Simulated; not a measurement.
# TaN: a jump of W, part 3 of 3

How high is the barrier in TaN when W trades places with a neighbouring Ta vacancy? Supercell of 16 sites; relaxed ends, then a climbing-image band.

DFT PBE, scalar-relativistic, plane waves, PAW.

## Step 9: Images and barrier

The 5 inner images lie between the fixed ends 0 and 6. Energy is taken from image 0, and the path length is the program's own coordinate along the band.

| image | path (Å) | energy (eV) | W1 x y z (Å) | band force (eV/Å) |
| --- | --- | --- | --- | --- |
| 0 | 0.000 | 0.0000 | 4.43 -0.85 1.45 | - |
| 1 | 0.424 | 1.2750 | 4.43 -0.85 1.05 | 0.008 |
| 2* | 0.847 | 2.4393 | 4.43 -0.85 0.63 | 0.020 |
| 3 | 1.377 | 1.8561 | 4.43 -0.85 0.10 | 0.013 |
| 4 | 1.908 | 2.2530 | 4.43 -0.85 -0.43 | 0.011 |
| 5 | 2.438 | 1.7626 | 4.43 -0.85 -0.95 | 0.005 |
| 6 | 2.968 | 0.0000 | 4.43 -0.85 -1.45 | - |

The star marks the climbing image.

image, energy (eV) and a bar:
```
        0      0.000 
        1      1.275 ################
        2      2.439 ##############################
        3      1.856 #######################
        4      2.253 ############################
        5      1.763 ######################
        6      0.000
```

How the highest energy settled:

| iteration | highest image above image 0 (eV) | largest band force (eV/Å) |
| --- | --- | --- |
| 1 | 4.5088 | 8.127 |
| 2 | 2.6300 | 1.880 |
| 3 | 2.4104 | 0.791 |
| 4 | 2.3493 | 1.147 |
| 5 | 2.4441 | 0.266 |
| 6 | 2.4404 | 0.094 |
| 7 | 2.4393 | 0.020 |

Positions of all images (Å):

```xyz
15
Lattice="0.000 0.000 5.796 -2.950 -5.110 0.000 5.900 0.000 0.000" Properties=species:S:1:pos:R:3 pbc="T T T" image=0 dE=0.0000
W     4.425   -0.852    1.449
Ta    1.475   -0.821    1.449
Ta    1.475   -0.797    4.347
Ta    2.976   -3.422    1.449
Ta    2.998   -3.434    4.347
Ta   -0.026   -3.422    1.449
Ta   -0.047   -3.434    4.347
N     2.908    0.024    0.062
N     2.908    0.024    2.835
N     0.042    0.024    0.062
N     0.042    0.024    2.835
N     1.475   -2.555   -0.048
N     1.475   -2.555    2.946
N    -1.475   -2.603    0.062
N    -1.475   -2.603    2.835
15
Lattice="0.000 0.000 5.796 -2.950 -5.110 0.000 5.900 0.000 0.000" Properties=species:S:1:pos:R:3 pbc="T T T" image=1 dE=1.2750
W     4.425   -0.852    1.053
Ta    1.475   -0.820    1.457
Ta    1.475   -0.804    4.311
Ta    2.978   -3.422    1.457
Ta    2.991   -3.430    4.311
Ta   -0.027   -3.422    1.457
Ta   -0.041   -3.430    4.311
N     2.842    0.063    0.028
N     2.859    0.053    2.867
N     0.108    0.063    0.028
N     0.091    0.053    2.867
N     1.475   -2.555   -0.038
N     1.475   -2.555    2.941
N    -1.475   -2.680    0.028
N    -1.475   -2.660    2.867
15
Lattice="0.000 0.000 5.796 -2.950 -5.110 0.000 5.900 0.000 0.000" Properties=species:S:1:pos:R:3 pbc="T T T" image=2 dE=2.4393
W     4.425   -0.852    0.631
Ta    1.475   -0.817    1.459
Ta    1.475   -0.804    4.289
Ta    2.980   -3.424    1.459
Ta    2.991   -3.430    4.289
Ta   -0.030   -3.424    1.459
Ta   -0.041   -3.430    4.289
N     2.795    0.090    0.023
N     2.824    0.073    2.883
N     0.155    0.090    0.023
N     0.126    0.073    2.883
N     1.475   -2.555   -0.052
N     1.475   -2.555    2.922
N    -1.475   -2.734    0.023
N    -1.475   -2.701    2.883
15
Lattice="0.000 0.000 5.796 -2.950 -5.110 0.000 5.900 0.000 0.000" Properties=species:S:1:pos:R:3 pbc="T T T" image=3 dE=1.8561
W     4.425   -0.852    0.101
Ta    1.475   -0.811    1.472
Ta    1.475   -0.806    4.304
Ta    2.986   -3.427    1.472
Ta    2.990   -3.429    4.304
Ta   -0.035   -3.427    1.472
Ta   -0.040   -3.429    4.304
N     2.754    0.113    0.004
N     2.787    0.094    2.887
N     0.196    0.113    0.004
N     0.163    0.094    2.887
N     1.475   -2.555   -0.022
N     1.475   -2.555    2.896
N    -1.475   -2.781    0.004
N    -1.475   -2.744    2.887
15
Lattice="0.000 0.000 5.796 -2.950 -5.110 0.000 5.900 0.000 0.000" Properties=species:S:1:pos:R:3 pbc="T T T" image=4 dE=2.2530
W     4.425   -0.852   -0.430
Ta    1.475   -0.802    1.488
Ta    1.475   -0.814    4.319
Ta    2.993   -3.431    1.488
Ta    2.982   -3.425    4.319
Ta   -0.043   -3.431    1.488
Ta   -0.032   -3.425    4.319
N     2.774    0.102   -0.037
N     2.806    0.083    2.902
N     0.176    0.102   -0.037
N     0.144    0.083    2.902
N     1.475   -2.555    0.037
N     1.475   -2.555    2.869
N    -1.475   -2.758   -0.037
N    -1.475   -2.721    2.902
15
Lattice="0.000 0.000 5.796 -2.950 -5.110 0.000 5.900 0.000 0.000" Properties=species:S:1:pos:R:3 pbc="T T T" image=5 dE=1.7626
W     4.425   -0.852   -0.955
Ta    1.475   -0.805    1.483
Ta    1.475   -0.821    4.329
Ta    2.991   -3.430    1.483
Ta    2.977   -3.422    4.329
Ta   -0.040   -3.430    1.483
Ta   -0.027   -3.422    4.329
N     2.830    0.069   -0.031
N     2.848    0.059    2.915
N     0.120    0.069   -0.031
N     0.102    0.059    2.915
N     1.475   -2.555    0.029
N     1.475   -2.555    2.849
N    -1.475   -2.694   -0.031
N    -1.475   -2.673    2.915
15
Lattice="0.000 0.000 5.796 -2.950 -5.110 0.000 5.900 0.000 0.000" Properties=species:S:1:pos:R:3 pbc="T T T" image=6 dE=0.0000
W     4.425   -0.852   -1.449
Ta    1.475   -0.797    1.449
Ta    1.475   -0.821    4.347
Ta    2.998   -3.434    1.449
Ta    2.976   -3.422    4.347
Ta   -0.047   -3.434    1.449
Ta   -0.026   -3.422    4.347
N     2.908    0.024   -0.062
N     2.908    0.024    2.960
N     0.042    0.024   -0.062
N     0.042    0.024    2.960
N     1.475   -2.555    0.048
N     1.475   -2.555    2.849
N    -1.475   -2.603   -0.062
N    -1.475   -2.603    2.960
```

## Step 10: Results

What follows sums up all 3 parts.

| quantity | value |
| --- | --- |
| barrier forwards | 2.44 eV |
| barrier backwards | 2.44 eV |
| second end relative to first | 0.000 eV |
| highest image | 2 of 0 to 6, climbing |
| band iterations | 7 |
| neighbours of W at the start; at the top | 6 N at 2.23 Å; 3 N at 1.98 Å, 3 N at 2.91 Å |

**Reading.** The top lies 2.44 eV above the first end, or 94 kT at room temperature. The two ends lie within 1 meV of each other. Image 3 sits in a dip between two rises: the path passes through another minimum, and each half would need a band of its own. The input switches the test of curvatures off, so the top was not shown to be a first-order saddle. Spin-orbit coupling is left out, which matters for the bands of Ta, W.

Time and hardware: 5 timed runs behind this (inputs of 2 to 15 atoms) needed 12 s to 22 min of wall time each (median 39 s), on 1 to 4 threads of Arm Neoverse V1 or Arm Neoverse V2. Of these: PBE relaxation (2 runs, 15 atoms), 39 s each on 4 threads; PBE cell relaxation (2 atoms), 59 s on one thread; PBE path search (15 atoms), 22 min on 4 threads. Launch command of the longest: `dft run input.yaml --threads 4 --pin off --max-ram 8192MiB --backend cpu --events-out ev --progress --plain --runs-dir out`. Each time covers all that its run computed. The hosts were shared with other jobs. The program was a development build.
